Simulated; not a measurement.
# Ti5Re24: a trial structure relaxed, part 2 of 2

Aim: relax Ti5Re24 from this start, structure listed in a database for this formula (I-43m, No. 217), and see where it ends.

DFT PBE, scalar-relativistic, plane waves, PAW. Earlier steps stand in the parts before.

### Step 4. Changed: xc rpbe, accuracy high, ecutwfc left out

input.yaml

```yaml
crystal:
  lattice:
    - [-4.8223070041, 4.8223070041, 4.8223070041]
    - [4.8223070041, -4.8223070041, 4.8223070041]
    - [4.8223070041, 4.8223070041, -4.8223070041]
  atoms:
    - { symbol: Ti, position: [0.0, 0.0, 0.0] }
    - { symbol: Ti, position: [0.0, 0.0, 0.6329851545] }
    - { symbol: Ti, position: [0.6329851545, 0.0, 0.0] }
    - { symbol: Ti, position: [0.0, 0.6329851545, 0.0] }
    - { symbol: Ti, position: [0.3670148455, 0.3670148455, 0.3670148455] }
    - { symbol: Re, position: [0.3178510244, 0.3178510244, 0.7184432181] }
    - { symbol: Re, position: [0.4005921937, 0.6821489756, 0.0] }
    - { symbol: Re, position: [0.6821489756, 0.4005921937, 0.0] }
    - { symbol: Re, position: [0.5994078063, 0.2815567819, 0.5994078063] }
    - { symbol: Re, position: [0.4005921937, 0.0, 0.6821489756] }
    - { symbol: Re, position: [0.0, 0.4005921937, 0.6821489756] }
    - { symbol: Re, position: [0.2815567819, 0.5994078063, 0.5994078063] }
    - { symbol: Re, position: [0.7184432181, 0.3178510244, 0.3178510244] }
    - { symbol: Re, position: [0.3178510244, 0.7184432181, 0.3178510244] }
    - { symbol: Re, position: [0.6821489756, 0.0, 0.4005921937] }
    - { symbol: Re, position: [0.0, 0.6821489756, 0.4005921937] }
    - { symbol: Re, position: [0.5994078063, 0.5994078063, 0.2815567819] }
    - { symbol: Re, position: [0.8071040715, 0.8071040715, 0.1827187679] }
    - { symbol: Re, position: [0.3756146964, 0.1928959285, 0.0] }
    - { symbol: Re, position: [0.1928959285, 0.3756146964, 0.0] }
    - { symbol: Re, position: [0.6243853036, 0.8172812321, 0.6243853036] }
    - { symbol: Re, position: [0.3756146964, 0.0, 0.1928959285] }
    - { symbol: Re, position: [0.0, 0.3756146964, 0.1928959285] }
    - { symbol: Re, position: [0.8172812321, 0.6243853036, 0.6243853036] }
    - { symbol: Re, position: [0.1827187679, 0.8071040715, 0.8071040715] }
    - { symbol: Re, position: [0.8071040715, 0.1827187679, 0.8071040715] }
    - { symbol: Re, position: [0.1928959285, 0.0, 0.3756146964] }
    - { symbol: Re, position: [0.0, 0.1928959285, 0.3756146964] }
    - { symbol: Re, position: [0.6243853036, 0.6243853036, 0.8172812321] }
kpoints:
  mp_grid: { grid: [6, 6, 6] }
hamiltonian:
  xc: rpbe
scf:
  occupations: { method: gaussian, width: 0.1 }
output:
  forces: true
  eigenvalues: true
  stress: true
accuracy: high
```

Run with:

```bash
dft run input.yaml --threads 4 --pin off --max-ram 10240MiB --backend cpu --events-out ev --progress --plain --runs-dir out
```

Output, cut to the lines that bear on the results:

```text
Warning: RAYON_NUM_THREADS=4 ignored (pool sized by the plan → 4); use --threads N
[...]
Pseudopotentials: kind: paw
Pseudopotential: Ti, paw, valence charge 12, recommended cutoff 420 eV (normal), Ti.paw
Pseudopotential: Re, paw, valence charge 15, recommended cutoff 420 eV (normal), Re.paw
Functional definition: RPBE
[...]
Crystal: 29 atoms, lattice volume = 448.564 Å³
Basis set: ecut = 420 eV, 8685 PW (Γ), exchange–correlation on 128×128×128 points (8 copies of the dense FFT grid, shifted against one another)
Bands: 252, of which v1, the nominal top of the filled ones, is band 210 counted from 1 (209 counted from 0)
Symmetry: 24 space group operations
Space group: I-43m (ITA 217), of the structure as read, at distance tolerance 7.7e-5 Å
k-points: 16 of 216 (time reversal used)
[...]
SCF converged after 9 iterations
Free energy (F): -273671.005403 eV
[...]
E sigma→0 (E₀):  -273670.934597 eV
Entropy (-TS):   -0.141613 eV (-4.883 meV/atom)
Fermi energy:    21.752256 eV
[...]
--- Forces (eV/Å), atoms counted from 1 ---
  atom   1  Ti    -0.00000000     0.00000000     0.00000000
  atom   2  Ti     0.00728405     0.00728405    -0.00728405
  atom   3  Ti    -0.00728405     0.00728405     0.00728405
  atom   4  Ti     0.00728405    -0.00728405     0.00728405
  atom   5  Ti    -0.00728405    -0.00728405    -0.00728405
  atom   6  Re     0.00397634     0.00397634     0.00403745
  atom   7  Re    -0.00397634     0.00397634    -0.00403745
  atom   8  Re     0.00397634    -0.00397634    -0.00403745
[...]
--- Stress (GPa, compression-positive) ---
        3.707643       0.000000       0.000000
       -0.000000       3.707643      -0.000000
       -0.000000      -0.000000       3.707643
  P = ⅓ Tr σ = 3.7076 GPa (37.076 kbar)
--- Band table (eV; the first three rows and the last of 16) ---
[...]
```

It took 84 s on 4 threads of Arm Neoverse V2, shared host; peak memory 3 GiB.

| run | ending | energy change | pressure (GPa) | gap (eV) | force (eV/Å) | cycles | time |
| --- | --- | --- | --- | --- | --- | --- | --- |
| step 3 | converged | - | 0.0 | 0.00 | 0.01 | - | 6.6 min |
| variant | converged | not comparable | 3.7 | 0.00 | 0.01 | 9 | 84 s |

A change of functional puts the total energy on another scale; the pressure goes from 0.0 to 3.7 GPa. The accuracy level changed too.

### Step 5. Results

This closing draws on all 2 parts. Changes of volume or cell count from the first structure of part 1.

Formation energies count from the elements, computed with the same settings in runs not shown here.

| quantity | value |
| --- | --- |
| cell (conventional) | a = 9.645 Å, b = 9.645 Å, c = 9.645 Å, α = 90.00°, β = 90.00°, γ = 90.00° |
| space group | I-43m (No. 217) |
| volume | 15.47 Å³/atom |
| gap on the mesh | none (metal) |
| formation energy from the elements | -0.222 eV/atom |

The space group stayed I-43m, and from the first guess the volume went from 15.33 to 15.47 Å³/atom. With -0.22 eV/atom it lies under the elements, which doesn't yet make it stable against other compounds of them. The runs treat Re without spin-orbit coupling.
